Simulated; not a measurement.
# C₅H₇F₂GaO₂: one molecule under many settings, part 2 of 2

Gaussian basis; the settings change from run to run. Earlier steps stand in the parts before.

### 9 PBE0/def2-mTZVPP

Options: atoms shaken by 0.15 Å, the search for lower states set to light.

The input, in.yaml:

```yaml
crystal:
  periodic: [false, false, false]
  atoms:
    - {symbol: C, position_ang: [1.784338, -2.271604, -0.794598]}
    - {symbol: C, position_ang: [0.831889, -0.857516, 0.023810]}
    - {symbol: C, position_ang: [-0.744901, -0.471706, -0.533497]}
    - {symbol: C, position_ang: [-1.034523, 0.376397, 0.210061]}
    - {symbol: C, position_ang: [-2.569973, 0.820713, 0.131306]}
    - {symbol: O, position_ang: [-0.660826, 1.542173, 0.423924]}
    - {symbol: Ga, position_ang: [1.275995, 1.962917, 1.003548]}
    - {symbol: F, position_ang: [1.722716, 1.906864, 2.408725]}
    - {symbol: F, position_ang: [2.003993, 3.159348, -0.340001]}
    - {symbol: O, position_ang: [1.927963, 0.149932, 0.304769]}
    - {symbol: H, position_ang: [2.040726, -2.025900, -1.408338]}
    - {symbol: H, position_ang: [0.764835, -3.036383, -0.774396]}
    - {symbol: H, position_ang: [2.126882, -2.360379, 0.263143]}
    - {symbol: H, position_ang: [-1.194771, -1.246841, -0.741787]}
    - {symbol: H, position_ang: [-2.897638, 1.542850, -0.341721]}
    - {symbol: H, position_ang: [-2.562630, -0.165094, -0.136449]}
    - {symbol: H, position_ang: [-2.945683, 0.813868, 0.982105]}
basis:
  gaussian: {orbitals: def2-mTZVPP}
hamiltonian: {xc: {name: PBE0}}
scf: {lower_state_search: light}
output: {forces: true}
```

Command:

```
$ dft run in.yaml --threads 4 --pin off --events-out ev --progress --plain --max-ram 46080MiB --backend cpu
```

The program printed, shortened:

```text
Functional definition: PBE0
  name "PBE0"
  cite "Adamo & Barone, J. Chem. Phys. 110, 6158 (1999) doi:10.1063/1.478522"
  cite "Perdew, Burke & Ernzerhof, Phys. Rev. Lett. 77, 3865 (1996) doi:10.1103/PhysRevLett.77.3865"
  parent pbe
[...]
2379 factors; integrals over basis functions are off by at most 1.4e-3 eV
[...]
mean field -67170.83957688 eV, -2468.4828244199 hartree, gradient 3.2e-5 eV, S^2 0.000000; 0 other end points of the search recorded, 0 dependent functions left out
[...]
reference -67170.83961596 eV, -2468.4828258561 hartree; 51, 51 occupied and 211, 211 virtual orbitals, 2379 factors
Total energy: -67170.83961596 eV, -2468.4828258561 hartree
Atom 0 at     1.784338    -2.271604    -0.794598 Å, force   -23.563189   -15.710701    44.285006 eV/Å
Atom 1 at     0.831889    -0.857516     0.023810 Å, force     4.846194     4.149947    -5.399460 eV/Å
[...]
Atom 7 at     1.722716     1.906864     2.408725 Å, force     4.461313    -0.144643    14.907815 eV/Å
Atom 8 at     2.003993     3.159348    -0.340001 Å, force    -1.105505    -1.575608     2.129922 eV/Å
Atom 9 at     1.927963     0.149932     0.304769 Å, force    -6.443352    -4.486350    -0.373481 eV/Å
Atom 10 at     2.040726    -2.025900    -1.408338 Å, force    17.036395    15.766115   -38.844174 eV/Å
Atom 11 at     0.764835    -3.036383    -0.774396 Å, force     3.445393     1.888514    -0.852804 eV/Å
Atom 12 at     2.126882    -2.360379     0.263143 Å, force     1.550281    -0.748902    -1.867584 eV/Å
Atom 13 at    -1.194771    -1.246841    -0.741787 Å, force    -4.645732    -7.774199    -2.442627 eV/Å
Atom 14 at    -2.897638     1.542850    -0.341721 Å, force    -2.167860     6.837694    -5.660175 eV/Å
Atom 15 at    -2.562630    -0.165094    -0.136449 Å, force    -4.194061    -2.429815    -2.116148 eV/Å
Atom 16 at    -2.945683     0.813868     0.982105 Å, force    -3.223280     0.098843     8.300206 eV/Å
Dipole moment:    -0.613208    -1.123806     0.104858 e Å
```

Wall time 13 s (4 threads of AMD EPYC 7R13, shared host); peak memory 1.1 GiB.

Largest force 52.566 eV/Å, dipole 6.17 D.

### 10 PBE0-DH/cc-pVTZ

This run has charge +1, multiplicity 2, density fitting with cc-pVTZ-jkfit.

The input, in.yaml:

```yaml
crystal:
  periodic: [false, false, false]
  atoms:
    - {symbol: C, position_ang: [1.509978, -2.081947, -0.677167]}
    - {symbol: C, position_ang: [0.941936, -0.779601, -0.226944]}
    - {symbol: C, position_ang: [-0.437839, -0.574110, -0.241063]}
    - {symbol: C, position_ang: [-1.082119, 0.598108, 0.155178]}
    - {symbol: C, position_ang: [-2.568157, 0.694100, 0.092427]}
    - {symbol: O, position_ang: [-0.497419, 1.648239, 0.587020]}
    - {symbol: Ga, position_ang: [1.370748, 1.802991, 0.768135]}
    - {symbol: F, position_ang: [1.795877, 1.959363, 2.455563]}
    - {symbol: F, position_ang: [1.980384, 3.006673, -0.341859]}
    - {symbol: O, position_ang: [1.809047, 0.078389, 0.151323]}
    - {symbol: H, position_ang: [2.201110, -1.900017, -1.503729]}
    - {symbol: H, position_ang: [0.741140, -2.785358, -0.989756]}
    - {symbol: H, position_ang: [2.095354, -2.513825, 0.138134]}
    - {symbol: H, position_ang: [-1.057410, -1.388517, -0.586597]}
    - {symbol: H, position_ang: [-2.841824, 1.532056, -0.553263]}
    - {symbol: H, position_ang: [-3.028824, -0.219554, -0.277228]}
    - {symbol: H, position_ang: [-2.950881, 0.922610, 1.090025]}
basis:
  gaussian: {orbitals: cc-pVTZ, fitting: {mean_field: cc-pVTZ-jkfit}}
total_charge: 1
magnetization: {spin_polarized: true, initial_magnetization: 1}
hamiltonian: {xc: {name: PBE0-DH}}
output: {forces: true}
```

Command:

```
$ dft run in.yaml --threads 4 --pin off --events-out ev --progress --plain --max-ram 46080MiB --backend cuda --devices 0, --max-vram 37GiB
```

The program printed, shortened:

```text
Functional definition: PBE0-DH
  name "PBE0-DH"
  cite "Brémond & Adamo, J. Chem. Phys. 135, 024106 (2011) doi:10.1063/1.3604569"
  cite "Perdew, Burke & Ernzerhof, Phys. Rev. Lett. 77, 3865 (1996) doi:10.1103/PhysRevLett.77.3865"
[...]
1128 factors; integrals over basis functions are off by at most 8.4e-1 eV
[...]
mean field -67172.31883652 eV, -2468.5371862093 hartree, gradient 4.7e-6 eV, S^2 0.783003; 0 other end points of the search recorded, 0 dependent functions left out
18 core orbitals not correlated: weight in the atoms' cores, before any rotation towards them, 1.000 or more for the frozen orbitals, at most 0.000 for the correlated occupied ones
reference -67172.31886654 eV, -2468.5371873123 hartree; 33, 32 occupied and 360, 361 virtual orbitals, 1128 factors
second order -63.14263504 eV of doubles, -0.00000000 eV of singles
[...]
Atom 7 at     1.795877     1.959363     2.455563 Å, force    -0.394999    -0.360441    -0.792761 eV/Å
Atom 8 at     1.980384     3.006673    -0.341859 Å, force    -0.467872    -0.773652     0.311151 eV/Å
Atom 9 at     1.809047     0.078389     0.151323 Å, force    -1.952795    -1.309648    -0.618400 eV/Å
Atom 10 at     2.201110    -1.900017    -1.503729 Å, force    -0.031172     0.035459     0.091004 eV/Å
Atom 11 at     0.741140    -2.785358    -0.989756 Å, force     0.121096     0.058744     0.029675 eV/Å
Atom 12 at     2.095354    -2.513825     0.138134 Å, force    -0.021923     0.087541    -0.048652 eV/Å
Atom 13 at    -1.057410    -1.388517    -0.586597 Å, force     0.027112     0.035717     0.014761 eV/Å
Atom 14 at    -2.841824     1.532056    -0.553263 Å, force     0.065327    -0.029986     0.072508 eV/Å
Atom 15 at    -3.028824    -0.219554    -0.277228 Å, force     0.020395     0.127536     0.048581 eV/Å
Atom 16 at    -2.950881     0.922610     1.090025 Å, force     0.074894     0.021773    -0.067457 eV/Å
Dipole moment:    -1.536985    -2.019999    -0.858024 e Å
```

Run time: 12 s. Hardware: 1 × H100 (card shared with other runs) with 4 threads of AMD EPYC 7R13, shared host; peak host memory 2.1 GiB.

Largest force 4.452 eV/Å, ⟨S²⟩ 0.783.

### 11 The runs in one table

```csv
level,charge,multiplicity,geometry,functions,energy (eV),time
HSE06/cc-pVDZ,0,1,scaled,188,-67185.195,6 s
BHLYP/aug-pcseg-2,0,1,shaken,634,-67207.813,5.5 s
wB97M-V/pcseg-2,0,1,shaken,411,-67203.716,3.1 s
BHLYP/6-31G*,1,2,"relaxed, point charge",184,-67183.083,12 s
PBE0/def2-TZVPD,0,1,relaxed,462,-67192.918,4.9 s
MP2/STO-3G,0,1,relaxed,70,-66293.957,1.2 s
wB97/6-31G,0,1,relaxed,124,-67198.786,2.8 s
PBE0/def2-mTZVPP,0,1,shaken,262,-67170.840,13 s
PBE0-DH/cc-pVTZ,1,2,relaxed,411,-67180.212,12 s
```

### 12 What came out

The summary covers parts 1 to 2.

```
                                         quantity                   value
                                             runs                       9
                                         quickest       MP2/STO-3G, 1.2 s
                                          slowest  PBE0/def2-mTZVPP, 13 s
spread of total energies, same state and geometry                904.8 eV
```

In words: PBE0/def2-mTZVPP took 11 times as long as MP2/STO-3G. The jobs differ in tasks and options as well as level. The totals spread over 905 eV; they can't be compared across methods or bases. At the PBE0-D4/def2-TZVP geometry and in the same state, the sound runs without point charges leave forces up to 0.03 eV/Å (PBE0/def2-TZVPD), against 52.6 eV/Å where the atoms were moved.
